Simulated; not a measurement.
Set up this calculation, as the native input.

- Task: band structure
- Functional: HSE06
- Potentials or basis: built-in PAW
- Cutoff: 420 eV (not typed: the program's choice for these potentials)
- k mesh: 8 × 8 × 8
- Occupations: fermi-dirac, width 0.05 eV
- Spin: no spin polarisation
- Path: [["G", "X", "W", "K", "G", "L", "U", "W", "L", "K"], ["U", "X"]]
- Points for each segment of the path: 4

ZrB:

```xyz
2
Lattice="0.0000 2.3250 2.3250 2.3250 0.0000 2.3250 2.3250 2.3250 0.0000" Properties=species:S:1:pos:R:3 pbc="T T T"
Zr    0.0000    0.0000    0.0000
B     2.3250    2.3250    2.3250
```

These files were run (other wordings do the same):

input

```
crystal:
  lattice:
    - [0.0, 2.325, 2.325]
    - [2.325, 0.0, 2.325]
    - [2.325, 2.325, 0.0]
  atoms:
    - { symbol: Zr, position: [0.0, 0.0, 0.0] }
    - { symbol: B, position: [0.5, 0.5, 0.5] }
hamiltonian:
  xc: hse06
  pseudopotentials: { kind: paw }
kpoints:
  mp_grid: { grid: [8, 8, 8] }
  band_path:
    path:
      - [[0.0, 0.0, 0.0], [0.5, 0.0, 0.5], [0.5, 0.25, 0.75], [0.375, 0.375, 0.75], [0.0, 0.0, 0.0], [0.5, 0.5, 0.5], [0.625, 0.25, 0.625], [0.5, 0.25, 0.75], [0.5, 0.5, 0.5], [0.375, 0.375, 0.75]]
      - [[0.625, 0.25, 0.625], [0.5, 0.0, 0.5]]
    npoints: 4
scf:
  occupations: { method: fermi_dirac, width: 0.05 }
  n_extra_bands: 6
output:
  forces: true
  stress: true
  eigenvalues: true
  fatbands: false
  write_density: true
  write_potential: true
  elf: true
  volumetric_format: npy
```

Results of the run:

| Quantity | Value |
| --- | --- |
| Pressure | 34.0 GPa |
| Band gap on the k mesh | none (metal or under the smearing width) |

Caveat: the pressure on the cell as given is tens of GPa; the PAW data sets come from PBE, with cores solved anew for the run's functional, which leaves a small shift of forces and pressure; the thresholds are loose for stress.

Wall time 63 s on 1 × NVIDIA H100 80GB HBM3 with 2 threads of AMD EPYC 7R13 Processor (Zen 3) (shared host), peak memory 2.6 GiB.
